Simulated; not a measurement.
# Sr3SbN: how the settings move a single-point run, part 2 of 2

Question: which choices in the input matter for Sr3SbN?

Reference level DFT, PBE, plane waves, PAW. Earlier steps stand in the parts before.

**6. Variant: xc pbesol**

input.yaml reads:

```yaml
crystal:
  lattice:
    - [5.1864615335, 0.0, 0.0]
    - [0.0, 5.1864615335, 0.0]
    - [0.0, 0.0, 5.1864615335]
  atoms:
    - { symbol: Sr, position: [0.0, 0.5, 0.5] }
    - { symbol: Sr, position: [0.5, 0.5, 0.0] }
    - { symbol: Sr, position: [0.5, 0.0, 0.5] }
    - { symbol: Sb, position: [0.0, 0.0, 0.0] }
    - { symbol: "N", position: [0.5, 0.5, 0.5] }
kpoints:
  mp_grid: { grid: [4, 4, 4] }
hamiltonian:
  xc: pbesol
scf:
  occupations: { method: fixed }
  n_extra_bands: 5
output:
  forces: true
  stress: true
  eigenvalues: true
```

Started as:

```
$ dft run input.yaml --threads 4 --pin off --max-ram 4608MiB --backend cpu --events-out ev --progress --plain --runs-dir out
```

The log of the run:

```text
Warning: RAYON_NUM_THREADS=4 ignored (pool sized by the plan → 4); use --threads N
scf.n_extra_bands = 5 over 25 filled bands (N_el = 50.0): the run solves 30 bands
Engine: dft, aarch64-unknown-linux-gnu
Pseudopotentials: kind: paw
Pseudopotential: Sr, paw, valence charge 10, recommended cutoff 420 eV (normal), Sr.paw
Pseudopotential: Sb, paw, valence charge 15, recommended cutoff 420 eV (normal), Sb.paw
Pseudopotential: N, paw, valence charge 5, recommended cutoff 420 eV (normal), N.paw
Functional definition: PBEsol
  exchange = pbesol_x
  correlation = pbesol_c
Crystal: 5 atoms, lattice volume = 139.513 Å³
Basis set: ecut = 420 eV, 2777 PW (Γ), exchange–correlation on 72×72×72 points (8 copies of the dense FFT grid, shifted against one another)
Bands: 30, of which v1, the nominal top of the filled ones, is band 25 counted from 1 (24 counted from 0)
Symmetry: 48 space group operations
Space group: Pm-3m (ITA 221), of the structure as read, at distance tolerance 5.2e-5 Å
k-points: 10 of 64
Non-local potential: Sr, projectors of the file, l = 0: 3, l = 1: 2, l = 2: 2
Non-local potential: Sb, projectors of the file, l = 0: 2, l = 1: 2, l = 2: 2, l = 3: 2
Non-local potential: N, projectors of the file, l = 0: 2, l = 1: 2, l = 2: 1
PAW form: soft (Blöchl's): semilocal exchange-correlation on the pseudo side does not see the compensation charge
PAW frozen core: Sr, regenerated for the run's functional, and the local potential with it (the file was generated under x = pbe(κ = 0.804, μ = 0.2195149727645171), c = pbe(β = 0.06672455060314922))
PAW frozen core: Sb, regenerated for the run's functional, and the local potential with it (the file was generated under x = pbe(κ = 0.804, μ = 0.2195149727645171), c = pbe(β = 0.06672455060314922))
PAW frozen core: N, regenerated for the run's functional, and the local potential with it (the file was generated under x = pbe(κ = 0.804, μ = 0.2195149727645171), c = pbe(β = 0.06672455060314922))
PAW one-centre angular grid: Sr, 110 points (default); XC on 64 Gauss nodes
PAW one-centre angular grid: Sb, 590 points (default); XC on 64 Gauss nodes
PAW one-centre angular grid: N, 110 points (default); XC on 64 Gauss nodes
Initial density: superposition of atomic densities (neutral atoms: chi_scale 0, normalization atom), corrected by the library's trained network
Initial wavefunctions: pseudopotential atomic-orbital guess
Functional: x = pbesol(κ = 0.804, μ = 0.12345679012345678), c = pbesol(β = 0.046)
SCF iter   1: F=—  HF=-17268.155997 eV  |F-HF|=—  |Δ(HF+E_count)|=         —  Δρ=7.08e-3  dr2=9.00e-2  ethr=1.77e-3  ⟨swp⟩=5.6  Hψ=1209  notcnv=0  defer=19
preconditioner: auto → Resta (q_TF=auto, 2.299 Å⁻¹)  ε∞=3.0  [insulator: Δε(μ)=0.104 eV  Ē_g=13.046 eV  n_scr=26 (ndim 8)  ℏωp=18.3 eV  f_vac=0.000  ε∞_Penn≈3.0]
SCF iter   2: F=—  HF=-17268.145611 eV  |F-HF|=—  |Δ(HF+E_count)|=   1.04e-2  Δρ=3.94e-3  dr2=2.96e-2  ethr=1.80e-4  ⟨swp⟩=2.6  Hψ=491  notcnv=0  defer=27
SCF iter   3: F=—  HF=-17268.140697 eV  |F-HF|=—  |Δ(HF+E_count)|=   4.91e-3  Δρ=9.32e-4  dr2=1.80e-3  ethr=5.92e-5  ⟨swp⟩=2.3  Hψ=395  notcnv=0  defer=26
SCF iter   4: F=—  HF=-17268.140412 eV  |F-HF|=—  |Δ(HF+E_count)|=   2.84e-4  Δρ=2.41e-4  dr2=8.52e-5  ethr=3.60e-6  ⟨swp⟩=2.7  Hψ=400  notcnv=0  defer=27
SCF iter   5: F=—  HF=-17268.140362 eV  |F-HF|=—  |Δ(HF+E_count)|=   5.01e-5  Δρ=7.65e-5  dr2=8.15e-6  ethr=1.70e-7  ⟨swp⟩=2.1  Hψ=489  notcnv=0  defer=19
SCF iter   6: F=—  HF=-17268.140361 eV  |F-HF|=—  |Δ(HF+E_count)|=   8.55e-7  Δρ=1.85e-5  dr2=4.25e-7  ethr=1.63e-8  ⟨swp⟩=2.0  Hψ=513  notcnv=0  defer=19
SCF iter   7: F=-17268.140361 eV  HF=-17268.140361 eV  |F-HF|=7.68e-9  |Δ(HF+E_count)|=   5.08e-8  Δρ=5.26e-6  dr2=3.19e-8  ethr=2.00e-10  ⟨swp⟩=14.9  Hψ=1961  notcnv=0
SCF 1 converged in 7 iterations: F = -17268.140361 eV  dr2 = 3.19e-8
SCF converged after 7 iterations
Free energy (F): -17268.140361 eV
Harris-Foulkes:  -17268.140361 eV  (|F-HF|=7.68e-9)
Internal energy: -17268.140361 eV  (E = F + TS)
E sigma→0 (E₀):  -17268.140361 eV
Fermi energy:    8.413273 eV
--- Per-component energies (eV) ---
  E_band       = -431.077468
  E_kinetic    = 1072.991982
  E_local      = -3788.082876  (includes V_loc(G=0)·N_el)
  E_nonlocal   = 1020.761217
  E_hartree    = 1281.079857
  E_xc         = -713.046381
  E_vxc        = -658.694824  (∫ρ·V_xc dr)
  E_paw        = -12556.390100  (= ΣΔE_a)
  E_vpaw       = -640.213356  (= ΣTr[D̂ρ^β])
  E_aug_tail   = 0.000082  (compensation charges beyond the density's cutoff)
  E_ewald      = -3586.217142
  E_core_change = 0.762998  (= ΣΔE_core)
  E_smearing   = -0.000000  (= −TS)
  E_closure    = 0.000000  (closes the sum)
  Σ components = -17268.140361   (vs F -17268.140361, Δ=0.00e0)
--- Forces (eV/Å), atoms counted from 1 ---
  atom   1  Sr    -0.00000000     0.00000000     0.00000000
  atom   2  Sr    -0.00000000     0.00000000     0.00000000
  atom   3  Sr    -0.00000000     0.00000000    -0.00000000
  atom   4  Sb    -0.00000000     0.00000000     0.00000000
  atom   5  N      0.00000000    -0.00000000     0.00000000
  max |Σ_I F_I| component: 6.44e-30 eV/Å
--- Stress (GPa, compression-positive) ---
       -1.474871       0.000000       0.000000
        0.000000      -1.474871       0.000000
        0.000000       0.000000      -1.474871
  P = ⅓ Tr σ = -1.4749 GPa (-14.749 kbar)
--- Band table (eV; the first three rows and the last of 10) ---
  k-point 0: bands = ["-26.5041", "-26.3953", "-26.3953", "-19.4854", "-19.4854", "-19.4854", "-19.4825", "-19.4825", "-8.8708", "-8.8708", "-8.8708", "-8.5741", "-8.5741", "-8.5741", "-8.2043", "-8.2043", "-8.2043", "-3.4194", "-0.2716", "7.4580", "7.4580", "7.4580", "8.4133", "8.4133", "8.4133", "8.6560", "8.6560", "9.3799", "9.7390", "9.7390"]
  k-point 1: bands = ["-26.4901", "-26.4089", "-26.3951", "-19.4854", "-19.4854", "-19.4854", "-19.4826", "-19.4823", "-8.8263", "-8.8229", "-8.8229", "-8.5931", "-8.5931", "-8.5820", "-8.3507", "-8.2360", "-8.2360", "-3.1666", "-0.1225", "6.2026", "7.2905", "7.2905", "7.3639", "8.0136", "8.0136", "9.1360", "9.4568", "9.9750", "10.7984", "10.7984"]
  k-point 2: bands = ["-26.4677", "-26.4311", "-26.3949", "-19.4855", "-19.4855", "-19.4853", "-19.4826", "-19.4821", "-8.7514", "-8.7514", "-8.7265", "-8.6348", "-8.6348", "-8.5899", "-8.5463", "-8.2687", "-8.2687", "-2.9065", "0.0418", "5.4598", "6.6673", "7.1203", "7.1203", "7.8241", "7.8241", "9.8747", "10.3627", "10.4008", "11.3415", "11.5628"]
  k-point 9: bands = ["-26.4303", "-26.4303", "-26.4303", "-19.4853", "-19.4853", "-19.4853", "-19.4820", "-19.4820", "-9.2789", "-8.9019", "-8.9019", "-8.9019", "-8.3847", "-8.3847", "-8.3847", "-8.0837", "-8.0837", "-2.0747", "0.0461", "6.0222", "6.0222", "6.0222", "6.8284", "6.8284", "6.8284", "10.2683", "10.2683", "10.2683", "11.7188", "11.9247"]
```

Wall time 1.6 s (4 threads of Arm Neoverse N1, shared host); peak memory 0.42 GiB.

A change of functional puts the total energy on another scale; the pressure goes from 0.6 to -1.5 GPa and the gap on the mesh goes from 0.27 to 0.24 eV. At this fixed cell a lower pressure means that this functional prefers a smaller volume than the reference.

**7. Changed: ecutwfc 500**

input.yaml reads:

```yaml
crystal:
  lattice:
    - [5.1864615335, 0.0, 0.0]
    - [0.0, 5.1864615335, 0.0]
    - [0.0, 0.0, 5.1864615335]
  atoms:
    - { symbol: Sr, position: [0.0, 0.5, 0.5] }
    - { symbol: Sr, position: [0.5, 0.5, 0.0] }
    - { symbol: Sr, position: [0.5, 0.0, 0.5] }
    - { symbol: Sb, position: [0.0, 0.0, 0.0] }
    - { symbol: "N", position: [0.5, 0.5, 0.5] }
kpoints:
  mp_grid: { grid: [4, 4, 4] }
hamiltonian:
  xc: pbe
scf:
  occupations: { method: fixed }
  n_extra_bands: 5
output:
  forces: true
  stress: true
  eigenvalues: true
basis:
  ecutwfc: 500
```

Started as:

```
$ dft run input.yaml --threads 4 --pin off --max-ram 4608MiB --backend cpu --events-out ev --progress --plain --runs-dir out
```

The log of the run:

```text
Warning: RAYON_NUM_THREADS=4 ignored (pool sized by the plan → 4); use --threads N
scf.n_extra_bands = 5 over 25 filled bands (N_el = 50.0): the run solves 30 bands
[... 10 set-up lines as earlier in the session ...]
Crystal: 5 atoms, lattice volume = 139.513 Å³
Basis set: ecut = 500 eV, 3575 PW (Γ), exchange–correlation on 80×80×80 points (8 copies of the dense FFT grid, shifted against one another)
Bands: 30, of which v1, the nominal top of the filled ones, is band 25 counted from 1 (24 counted from 0)
[... 2 set-up lines as earlier in the session ...]
k-points: 10 of 64
[... 10 set-up lines as earlier in the session ...]
SCF iter   1: F=—  HF=-17505.766517 eV  |F-HF|=—  |Δ(HF+E_count)|=         —  Δρ=1.18e-3  dr2=5.73e-3  ethr=1.77e-3  ⟨swp⟩=6.0  Hψ=1229  notcnv=0  defer=22
preconditioner: auto → Resta (q_TF=auto, 2.299 Å⁻¹)  ε∞=2.9  [insulator: Δε(μ)=0.286 eV  Ē_g=13.164 eV  n_scr=26 (ndim 8)  ℏωp=18.3 eV  f_vac=0.000  ε∞_Penn≈2.9]
SCF iter   2: F=—  HF=-17505.770021 eV  |F-HF|=—  |Δ(HF+E_count)|=   3.50e-3  Δρ=1.03e-3  dr2=2.13e-3  ethr=1.15e-5  ⟨swp⟩=4.2  Hψ=829  notcnv=0  defer=28
SCF iter   3: F=—  HF=-17505.769781 eV  |F-HF|=—  |Δ(HF+E_count)|=   2.40e-4  Δρ=6.21e-4  dr2=8.79e-4  ethr=4.26e-6  ⟨swp⟩=2.5  Hψ=403  notcnv=0  defer=27
SCF iter   4: F=—  HF=-17505.769651 eV  |F-HF|=—  |Δ(HF+E_count)|=   1.30e-4  Δρ=1.56e-4  dr2=5.22e-5  ethr=1.76e-6  ⟨swp⟩=2.0  Hψ=376  notcnv=0  defer=26
SCF iter   5: F=—  HF=-17505.769657 eV  |F-HF|=—  |Δ(HF+E_count)|=   5.99e-6  Δρ=6.66e-5  dr2=8.15e-6  ethr=1.04e-7  ⟨swp⟩=2.1  Hψ=381  notcnv=0  defer=19
SCF iter   6: F=—  HF=-17505.769657 eV  |F-HF|=—  |Δ(HF+E_count)|=   2.15e-7  Δρ=1.37e-5  dr2=3.13e-7  ethr=1.63e-8  ⟨swp⟩=2.0  Hψ=370  notcnv=0  defer=20
SCF iter   7: F=-17505.769657 eV  HF=-17505.769658 eV  |F-HF|=6.28e-8  |Δ(HF+E_count)|=   8.64e-8  Δρ=7.36e-6  dr2=9.20e-8  ethr=2.00e-10  ⟨swp⟩=14.8  Hψ=2058  notcnv=0
SCF 1 converged in 7 iterations: F = -17505.769657 eV  dr2 = 9.20e-8
SCF converged after 7 iterations
Free energy (F): -17505.769657 eV
Harris-Foulkes:  -17505.769658 eV  (|F-HF|=6.28e-8)
Internal energy: -17505.769657 eV  (E = F + TS)
E sigma→0 (E₀):  -17505.769657 eV
Fermi energy:    8.565223 eV
--- Per-component energies (eV) ---
  E_band       = -426.796718
  E_kinetic    = 1074.141938
  E_local      = -3784.631424  (includes V_loc(G=0)·N_el)
  E_nonlocal   = 1014.894186
  E_hartree    = 1283.986772
  E_xc         = -720.413117
  E_vxc        = -661.420224  (∫ρ·V_xc dr)
  E_paw        = -12787.530884  (= ΣΔE_a)
  E_vpaw       = -637.758784  (= ΣTr[D̂ρ^β])
  E_aug_tail   = 0.000014  (compensation charges beyond the density's cutoff)
  E_ewald      = -3586.217142
  E_smearing   = -0.000000  (= −TS)
  E_closure    = -0.000000  (closes the sum)
  Σ components = -17505.769657   (vs F -17505.769657, Δ=0.00e0)
--- Forces (eV/Å), atoms counted from 1 ---
  atom   1  Sr     0.00000000     0.00000000    -0.00000000
  atom   2  Sr     0.00000000     0.00000000    -0.00000000
  atom   3  Sr    -0.00000000     0.00000000     0.00000000
  atom   4  Sb    -0.00000000    -0.00000000    -0.00000000
  atom   5  N      0.00000000     0.00000000    -0.00000000
  max |Σ_I F_I| component: 6.11e-30 eV/Å
--- Stress (GPa, compression-positive) ---
        0.571627       0.000000       0.000000
        0.000000       0.571627       0.000000
        0.000000       0.000000       0.571627
  P = ⅓ Tr σ = 0.5716 GPa (5.716 kbar)
--- Band table (eV; the first three rows and the last of 10) ---
  k-point 0: bands = ["-26.4757", "-26.3690", "-26.3690", "-19.3970", "-19.3970", "-19.3970", "-19.3941", "-19.3941", "-8.8180", "-8.8180", "-8.8180", "-8.5352", "-8.5352", "-8.5352", "-8.1547", "-8.1547", "-8.1547", "-3.3180", "-0.1163", "7.5929", "7.5929", "7.5929", "8.5652", "8.5652", "8.5652", "8.8329", "8.8329", "9.6088", "9.9253", "9.9253"]
  k-point 1: bands = ["-26.4620", "-26.3824", "-26.3689", "-19.3971", "-19.3971", "-19.3970", "-19.3942", "-19.3939", "-8.7749", "-8.7715", "-8.7715", "-8.5537", "-8.5537", "-8.5428", "-8.2962", "-8.1853", "-8.1853", "-3.0722", "0.0317", "6.3525", "7.4219", "7.4219", "7.5423", "8.1786", "8.1786", "9.3097", "9.6428", "10.1636", "10.9764", "10.9764"]
  k-point 2: bands = ["-26.4401", "-26.4042", "-26.3687", "-19.3972", "-19.3972", "-19.3970", "-19.3942", "-19.3937", "-8.7018", "-8.7018", "-8.6834", "-8.5943", "-8.5943", "-8.5505", "-8.4806", "-8.2170", "-8.2170", "-2.8195", "0.1948", "5.6133", "6.8544", "7.2508", "7.2508", "7.9922", "7.9922", "10.0416", "10.5612", "10.5963", "11.5078", "11.7038"]
  k-point 9: bands = ["-26.4034", "-26.4034", "-26.4034", "-19.3969", "-19.3969", "-19.3969", "-19.3936", "-19.3936", "-9.1986", "-8.8555", "-8.8555", "-8.8555", "-8.3500", "-8.3500", "-8.3500", "-8.0302", "-8.0302", "-2.0065", "0.2011", "6.2184", "6.2184", "6.2184", "6.9583", "6.9583", "6.9583", "10.4432", "10.4432", "10.4432", "11.8869", "12.0935"]
```

It took 1.9 s on 4 threads of Arm Neoverse N1, shared host; peak memory 0.47 GiB.

Changing the cutoff moves the energy by -1.3 meV/atom. More plane waves (500 against 420 eV) lower the energy, so the reference carries about that much basis error.

**8. All runs together**

What follows sums up all 2 parts.

```tsv
run	ending	energy change	pressure (GPa)	gap (eV)	force (eV/Å)	cycles	time
reference	converged	0	0.6	0.27	0.00	8	1.7 s
1: preconditioner none	converged	0.0 meV/atom	0.6	0.27	0.00	6	1.5 s
2: occupations.method tetrahedron	converged	0.0 meV/atom (σ→0)	0.6	0.27	0.00	7	1.5 s
3: xc_grid 3	converged	0.0 meV/atom	0.6	0.27	0.00	8	1.7 s
4: xc pbesol	converged	not comparable	-1.5	0.24	0.00	7	1.6 s
5: ecutwfc 500	converged	-1.3 meV/atom	0.6	0.27	0.00	7	1.9 s
```

Residual by cycle in the longest SCF loop of each run; runs are numbered as in the table. The quantity is the density residual dr2, in eV.

```tsv
cycle	reference	run 1	run 2	run 3	run 4	run 5
1	0.00558	0.00558	0.00534	0.00558	0.09	0.00573
2	0.00192	0.0046	0.00134	0.00192	0.0296	0.00213
3	9.3e-4	9.2e-4	0.00116	9.3e-4	0.0018	8.8e-4
4	5.1e-5	6.6e-5	4.5e-5	5.1e-5	8.5e-5	5.2e-5
5	8.1e-6	2.9e-6	1.1e-5	7.9e-6	8.1e-6	8.1e-6
6	4.5e-7	5.9e-8	4.1e-7	4.4e-7	4.3e-7	3.1e-7
7	1.3e-7	-	3.1e-8	1.3e-7	3.2e-8	9.2e-8
8	1.5e-8	-	-	1.3e-8	-	-
```

**Reading.** The pressure spans -1.5 to 0.6 GPa over the reference and the converged variants. The gap spans 0.24 to 0.27 eV over the reference and the converged variants.
